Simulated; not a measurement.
# GaN: Mg on a Ga site

Aim: make a Mg on a Ga site in a supercell of 32 atoms of GaN, relax it, in the charges 0, -1, and find its formation energy, moment and surroundings.

Method: DFT PBE, scalar-relativistic, plane waves, PAW.

## 1. The system as given

The structure is cubic, space group F-43m (No. 216). Conventional cell: a = 4.507 Å, b = 4.507 Å, c = 4.507 Å, α = 90.00°, β = 90.00°, γ = 90.00°. Around Ga (site symmetry -43m) lie 4 N at 1.95 Å. N (site symmetry -43m) is surrounded by 4 Ga at 1.95 Å.

As a file:

```xyz
2
Lattice="0.0000 2.2535 2.2535 2.2535 0.0000 2.2535 2.2535 2.2535 0.0000" Properties=species:S:1:pos:R:3 pbc="T T T"
Ga    0.0000    0.0000    0.0000
N     1.1268    1.1268    1.1268
```

Source of the structure: the Materials Project (structure only).

## 2. Probe: one point at the start

input.yaml reads:

```yaml
crystal:
  lattice:
    - [0.0, 2.25350061, 2.25350061]
    - [2.25350061, 0.0, 2.25350061]
    - [2.25350061, 2.25350061, 0.0]
  atoms:
    - { symbol: Ga, position: [0.0, 0.0, 0.0] }
    - { symbol: "N", position: [0.25, 0.25, 0.25] }
basis:
  ecutwfc: 420
kpoints:
  mp_grid: { grid: [8, 8, 8] }
hamiltonian:
  xc: pbe
scf:
  occupations: { method: gaussian, width: 0.1 }
output:
  forces: true
  stress: true
  eigenvalues: true
```

Started as:

```bash
$ dft run input.yaml --threads 4 --pin off --max-ram 8192MiB --backend cpu --events-out ev --progress --plain --runs-dir out
```

The log of the run, cut to the lines that bear on the results:

```text
Warning: RAYON_NUM_THREADS=4 ignored (pool sized by the plan → 4); use --threads N
[...]
Pseudopotentials: kind: paw
Pseudopotential: Ga, paw, valence charge 13, recommended cutoff 420 eV (normal), Ga.paw
Pseudopotential: N, paw, valence charge 5, recommended cutoff 420 eV (normal), N.paw
Functional definition: PBE
[...]
Crystal: 2 atoms, lattice volume = 22.888 Å³
Basis set: ecut = 420 eV, 459 PW (Γ), exchange–correlation on 48×48×48 points (8 copies of the dense FFT grid, shifted against one another)
Bands: 13, of which v1, the nominal top of the filled ones, is band 9 counted from 1 (8 counted from 0)
Symmetry: 24 space group operations
Space group: F-43m (ITA 216), of the structure as read, at distance tolerance 2.8e-5 Å
[...]
SCF converged after 6 iterations
Free energy (F): -4167.897770 eV
[...]
E sigma→0 (E₀):  -4167.897770 eV
Fermi energy:    10.511978 eV
[...]
--- Forces (eV/Å), atoms counted from 1 ---
  atom   1  Ga     0.00000000    -0.00000000    -0.00000000
  atom   2  N     -0.00000000     0.00000000    -0.00000000
[...]
--- Stress (GPa, compression-positive) ---
        5.020456       0.000000      -0.000000
        0.000000       5.020456       0.000000
       -0.000000       0.000000       5.020456
  P = ⅓ Tr σ = 5.0205 GPa (50.205 kbar)
--- Band table (eV; the first three rows and the last of 29) ---
  k-point 0: bands = ["-6.2809", "-3.8373", "-3.8373", "-3.8373", "-3.5203", "-3.5203", "9.6505", "9.6505", "9.6505", "11.3671", "19.9614", "19.9614", "19.9614"]
[...]
```

Wall time 0.98 s (4 threads of AMD EPYC (Zen 3), shared host); peak memory 0.31 GiB.

Read-out: pressure 5.0 GPa, largest force 0.00 eV/Å, gap on this mesh 1.72 eV. By this gap the next run takes a mesh of 10×10×10 and a smearing of 0.02 eV.

## 3. Relaxing cell and atoms

input.yaml, as its differences from that of step 2:

```diff
@@ -11,3 +11,3 @@
 kpoints:
-  mp_grid: { grid: [8, 8, 8] }
+  mp_grid: { grid: [10, 10, 10] }
 hamiltonian:
@@ -15,3 +15,3 @@
 scf:
-  occupations: { method: gaussian, width: 0.1 }
+  occupations: { method: gaussian, width: 0.02 }
 output:
@@ -20 +20,10 @@
   eigenvalues: true
+  write_density: true
+  write_potential: true
+  elf: true
+  volumetric_format: npy
+relax:
+  adjacent_minimum: "off"
+  f_tol: 0.005
+  max_steps: 80
+  cell: { stress_tol: 0.05 }
```

Started as:

```bash
$ dft run input.yaml --threads 4 --pin off --max-ram 8192MiB --backend cpu --events-out ev --progress --plain --runs-dir out
```

The log of the run:

```text
Warning: RAYON_NUM_THREADS=4 ignored (pool sized by the plan → 4); use --threads N
Engine: dft, x86_64-unknown-linux-gnu
[... 4 set-up lines as earlier in the session ...]
  parameter kappa = 0.804
  parameter beta = 0.06672455060314922
  exchange = pbe_x(kappa = kappa, mu = beta*pi^2/3)
  correlation = pbe_c(beta = beta)
Crystal: 2 atoms, lattice volume = 22.888 Å³
Basis set: ecut = 420 eV, 459 PW (Γ), exchange–correlation on 48×48×48 points (8 copies of the dense FFT grid, shifted against one another)
Bands: 13, of which v1, the nominal top of the filled ones, is band 9 counted from 1 (8 counted from 0)
[... 2 set-up lines as earlier in the session ...]
k-points: 47 of 1000 (time reversal used)
Non-local potential: Ga, projectors of the file, l = 0: 2, l = 1: 2, l = 2: 3, l = 3: 1
Non-local potential: N, projectors of the file, l = 0: 2, l = 1: 2, l = 2: 1
PAW form: soft (Blöchl's): semilocal exchange-correlation on the pseudo side does not see the compensation charge
PAW one-centre angular grid: Ga, 590 points (default); XC on 64 Gauss nodes
PAW one-centre angular grid: N, 110 points (default); XC on 64 Gauss nodes
Initial density: superposition of atomic densities (neutral atoms: chi_scale 0, normalization atom), corrected by the library's trained network
Initial wavefunctions: pseudopotential atomic-orbital guess
Functional: x = pbe(κ = 0.804, μ = 0.2195149727645171), c = pbe(β = 0.06672455060314922)
SCF iter   1: F=—  HF=-4167.897805 eV  |F-HF|=—  |Δ(HF+E_count)|=         —  Δρ=6.26e-4  dr2=3.04e-5  ethr=1.77e-3  ⟨swp⟩=5.0  Hψ=3274  notcnv=0
preconditioner: auto → none  [insulator: Δε(μ)=1.714 eV  Ē_g=18.752 eV  σ=0.020 eV  W_gap=1.00  n_scr=8 (ndim 8)  ℏωp=32.9 eV  f_vac=0.001  D(μ)=0.00/eV (n_scr^D=0)  ε∞_Penn≈4.1]
SCF iter   2: F=—  HF=-4167.898092 eV  |F-HF|=—  |Δ(HF+E_count)|=   2.87e-4  Δρ=3.42e-4  dr2=9.51e-6  ethr=1.69e-7  ⟨swp⟩=2.7  Hψ=1484  notcnv=0
SCF iter   3: F=—  HF=-4167.898135 eV  |F-HF|=—  |Δ(HF+E_count)|=   4.27e-5  Δρ=1.24e-4  dr2=1.23e-6  ethr=5.28e-8  ⟨swp⟩=2.0  Hψ=1003  notcnv=0
SCF iter   4: F=—  HF=-4167.898142 eV  |F-HF|=—  |Δ(HF+E_count)|=   6.90e-6  Δρ=2.37e-5  dr2=9.66e-8  ethr=6.86e-9  ⟨swp⟩=2.0  Hψ=1034  notcnv=0
iter 5 did not close the SCF: its close was put off for the readings that it lacked (scf_convergence_deferred on its scf_iter line)
SCF iter   5: F=-4167.898142 eV  HF=-4167.898142 eV  |F-HF|=6.89e-9  |Δ(HF+E_count)|=   1.85e-8  Δρ=1.03e-5  dr2=9.17e-9  ethr=5.37e-10  ⟨swp⟩=2.0  Hψ=1034  notcnv=0
SCF iter   6: F=-4167.898142 eV  HF=-4167.898142 eV  |F-HF|=7.73e-11  |Δ(HF+E_count)|=   9.45e-9  Δρ=1.70e-6  dr2=2.54e-10  ethr=5.10e-11  ⟨swp⟩=4.1  Hψ=3076  notcnv=0
SCF 1 converged in 6 iterations: F = -4167.898142 eV  dr2 = 2.54e-10
relax step   1: F+E_penalty+E_count = -4167.89814212 eV  Δ(F+E_penalty+E_count) = +0.000e0 eV  max|allowed force component| = 2.128e-16 eV/Å  Δτ_max = 0.0000 Å  P = +5.027 GPa  Ω = 22.888 Å³  (6 SCF iters, dr2 threshold 1.00e-7 eV, accepted)
[... 13 lines left out ...]
relax step   2: F+E_penalty+E_count = -4167.90492783 eV  Δ(F+E_penalty+E_count) = -6.786e-3 eV  max|allowed force component| = 9.136e-17 eV/Å  Δτ_max = 0.0000 Å  P = +1.985 GPa  Ω = 23.253 Å³  energy of the carried Pulay correction = -1.162e-3 eV  (6 SCF iters, dr2 threshold 2.00e-7 eV, accepted)
[... 11 lines left out ...]
relax step   3: F+E_penalty+E_count = -4167.90572415 eV  Δ(F+E_penalty+E_count) = -7.963e-4 eV  max|allowed force component| = 6.708e-17 eV/Å  Δτ_max = 0.0000 Å  P = +0.080 GPa  Ω = 23.498 Å³  energy of the carried Pulay correction = -1.930e-3 eV  (6 SCF iters, dr2 threshold 2.00e-7 eV, accepted)
[... 13 lines left out ...]
relax step   4: F+E_penalty+E_count = -4167.90569422 eV  Δ(F+E_penalty+E_count) = +2.993e-5 eV  max|allowed force component| = 7.401e-17 eV/Å  Δτ_max = 0.0000 Å  P = +0.001 GPa  Ω = 23.508 Å³  energy of the carried Pulay correction = -1.963e-3 eV  (6 SCF iters, accepted)
[... 10 lines left out ...]
relax step   5: F+E_penalty+E_count = -4167.90796742 eV  Δ(F+E_penalty+E_count) = -2.273e-3 eV  max|allowed force component| = 9.714e-17 eV/Å  Δτ_max = 0.0000 Å  P = +0.130 GPa  Ω = 23.508 Å³  stress off target by 1.30e-1 GPa  SCF on the basis re-selected at this cell (its energy is not comparable with the rows above)  (6 SCF iters)
[... 14 lines left out ...]
relax step   6: F+E_penalty+E_count = -4167.90792133 eV  Δ(F+E_penalty+E_count) = +4.609e-5 eV  max|allowed force component| = 5.089e-17 eV/Å  Δτ_max = 0.0000 Å  P = +0.003 GPa  Ω = 23.525 Å³  energy of the carried Pulay correction = -5.317e-5 eV  (6 SCF iters, accepted)
[... 15 lines left out ...]
relax step   7: F+E_penalty+E_count = -4167.90794081 eV  Δ(F+E_penalty+E_count) = -1.948e-5 eV  max|allowed force component| = 5.089e-17 eV/Å  Δτ_max = 0.0000 Å  P = +0.004 GPa  Ω = 23.525 Å³  stress off target by 3.98e-3 GPa  SCF on the basis re-selected at this cell (its energy is not comparable with the rows above)  (7 SCF iters)
basis re-selected at this cell: Δ(F+E_penalty+E_count) = -1.948e-5 eV, ΔP = +0.001 GPa vs the last step (what re-selecting the basis moved, of the pressure what is left beyond the Pulay correction that the steps carried, after the strain that the cell walked since its last selection, with what the two solves' SCF thresholds leave and, on support functions, any second-order correction that the steps lacked; it is no measure of the basis error at this ecutwfc). This SCF's stress stands 3.98e-3 GPa from its target on what of the cell is left free (relax.cell.stress_tol is 5.00e-2 GPa) and its largest allowed force component is 5.09e-17 eV/Å (relax.f_tol is 5.00e-3 eV/Å): within both
SCF converged after 7 iterations
Free energy (F): -4167.907941 eV
Harris-Foulkes:  -4167.907941 eV  (|F-HF|=0.00e0)
Internal energy: -4167.907941 eV  (E = F + TS)
E sigma→0 (E₀):  -4167.907941 eV
Fermi energy:    10.008838 eV
--- Per-component energies (eV) ---
  E_band       = -12.263581
  E_kinetic    = 246.000713
  E_local      = -1971.445250  (includes V_loc(G=0)·N_el)
  E_nonlocal   = 474.232153
  E_hartree    = 904.989963
  E_xc         = -128.406143
  E_vxc        = -133.611890  (∫ρ·V_xc dr)
  E_paw        = -2120.319652  (= ΣΔE_a)
  E_vpaw       = -437.419265  (= ΣTr[D̂ρ^β])
  E_aug_tail   = 0.000031  (compensation charges beyond the density's cutoff)
  E_ewald      = -1572.959757
  E_smearing   = -0.000000  (= −TS)
  E_closure    = 0.000000  (closes the sum)
  Σ components = -4167.907941   (vs F -4167.907941, Δ=0.00e0)
--- Forces (eV/Å), atoms counted from 1 ---
  atom   1  Ga     0.00000000     0.00000000    -0.00000000
  atom   2  N     -0.00000000    -0.00000000     0.00000000
  max |Σ_I F_I| component: 4.63e-17 eV/Å
--- Stress (GPa, compression-positive) ---
        0.003979      -0.000000      -0.000000
       -0.000000       0.003979      -0.000000
       -0.000000       0.000000       0.003979
  P = ⅓ Tr σ = 0.0040 GPa (0.040 kbar)
--- Band table (eV; the first three rows and the last of 47) ---
  k-point 0: bands = ["-6.4633", "-4.2272", "-4.2272", "-4.2272", "-3.9367", "-3.9367", "9.2383", "9.2383", "9.2383", "10.7791", "19.3769", "19.3769", "19.3769"]
  k-point 1: bands = ["-6.3609", "-4.2148", "-4.2148", "-4.1853", "-3.9379", "-3.9379", "8.1258", "9.1351", "9.1351", "11.6602", "18.8797", "19.5342", "19.5342"]
  k-point 2: bands = ["-6.1083", "-4.1859", "-4.1859", "-4.0129", "-3.9366", "-3.9366", "6.3523", "8.8821", "8.8821", "12.7326", "18.1067", "19.7904", "19.7904"]
  k-point 46: bands = ["-5.5217", "-4.0951", "-4.0587", "-3.9384", "-3.9114", "-2.0055", "3.5919", "5.7662", "5.8090", "15.0145", "17.1763", "19.7363", "20.2999"]
--- Relaxed structure (5 steps of the walk, 5 accepted, 2 SCFs on fresh bases) ---
  F+E_penalty+E_count = -4167.90794081 eV   max|allowed force component| = 5.089e-17 eV/Å   (the final SCF, on the basis selected at the relaxed cell)
  cell:  # Å, volume = 23.5255 Å³
    - [-2.0699948883638332e-34, 2.274238497302789, 2.274238497302789]
    - [2.274238497302789, 2.5986397367767505e-33, 2.274238497302789]
    - [2.274238497302789, 2.274238497302789, 2.245148301994619e-33]
  atoms:
    - { symbol: Ga, position: [-3.929337230520709e-34, 4.955349387569729e-34, 4.071777096141397e-34] }
    - { symbol: N, position: [0.25, 0.25, 0.25] }
```

It took 9.1 s on 4 threads of AMD EPYC (Zen 3), shared host; peak memory 0.36 GiB.

Relaxation path:

| step | E - E(step 1) (eV/cell) | largest force component (eV/Å) | pressure (GPa) | volume (Å³) |
| --- | --- | --- | --- | --- |
| 1 | 0.0000 | 0.0000 | 5.03 | 22.89 |
| 2 | -0.0068 | 0.0000 | 1.99 | 23.25 |
| 3 | -0.0076 | 0.0000 | 0.08 | 23.50 |
| 4 | -0.0076 | 0.0000 | 0.00 | 23.51 |
| 5 | -0.0098 | 0.0000 | 0.13 | 23.51 |
| 6 | -0.0098 | 0.0000 | 0.00 | 23.53 |
| 7 | -0.0098 | 0.0000 | 0.00 | 23.53 |

Step 1 is the start. Steps 5, 7 each repeat the geometry before them on a plane-wave basis chosen anew, so the energy can jump there without any move.

Lengths and angles in the start's conventional setting:

|  | before | after | change |
| --- | --- | --- | --- |
| a (Å) | 4.507 | 4.548 | +0.9 % |
| b (Å) | 4.507 | 4.548 | +0.9 % |
| c (Å) | 4.507 | 4.548 | +0.9 % |
| volume (Å³/atom) | 11.44 | 11.76 | +2.8 % |
| shortest distance (Å) | 1.952 | 1.970 | +0.9 % |
| space group (0.01 Å) | F-43m | F-43m | same |

Forces and stress were held to the start's 24 operations: a distortion of lower symmetry was not tested.

The maps below are laid out on this run's own conventional cell (a, b, c = 4.548, 4.548, 4.548 Å).

Density in a lattice plane of the grid's cell (edges 4.55 and 4.55 Å, at 0.000 of the third edge), which holds Ga.

Ten even steps from ' ' (0.04 e/Å³) to '@' (52.78 e/Å³):
```
++--..                                      ..--
....                                          ..
                                                
                                                
                                                
                                                
                                                
                      ......                    
                    ..--++--..                  
                    ::**@@**::                  
                    ..--++--..                  
                      ......                    
                                                
                                                
                                                
                                                
                                                
....                                          ..
++--..                                      ..--
@@**::                                      ::**
```
Columns run along the first of these edges and rows up along the second, over one cell in 24 and 20 even steps from the bottom left corner. Atoms in the plane (fractional): Ga at (0.00, 0.00), Ga at (0.50, 0.50).

ELF in the same plane.

Ten even steps from ' ' (0.01) to '@' (0.49):
```
      ::==----::..              ..::----==::    
  ..::--========--..          ..--========--::..
------====**##**++--..........--++**##**++==----
----====**%%@@%%##++--::::::--++##%%@@%%**====--
----==++%%@@@@@@%%++==------==++%%@@@@@@%%++==--
::::--++##%%@@%%**====------====**%%@@%%##++--::
......--++**##**====----------====**##**++--....
      ..--========--::..  ..::--========--..    
        ..::----==::          ::==----::..      
        ..::------..    %%    ..------::..      
        ..::----==::          ::==----::..      
      ..--========--::..  ..::--========--..    
......--++**##**++==----------====**##**++--....
::::--++##%%@@%%**====------====**%%@@%%##++--::
----==++%%@@@@@@%%++==------==++%%@@@@@@%%++==--
----====**%%@@%%##++--::::::--++##%%@@%%**====--
------====**##**++--..........--++**##**====----
  ..::--========--..          ..--========--::..
      ::==----::..              ..::----==::    
%%    ..------::..              ..::------..    
```
Columns run along the first of these edges and rows up along the second, over one cell in 24 and 20 even steps from the bottom left corner. Atoms in the plane (fractional): Ga at (0.00, 0.00), Ga at (0.50, 0.50).

Both are smooth fields of the valence electrons: close to the nuclei they are not physical.

The highest ELF values outside the cores: 0.84 on the N–Ga line, 0.7 Å from N; 0.84 in the shell around N, 0.7 Å from N.

(Continued in part 2 of 3.)
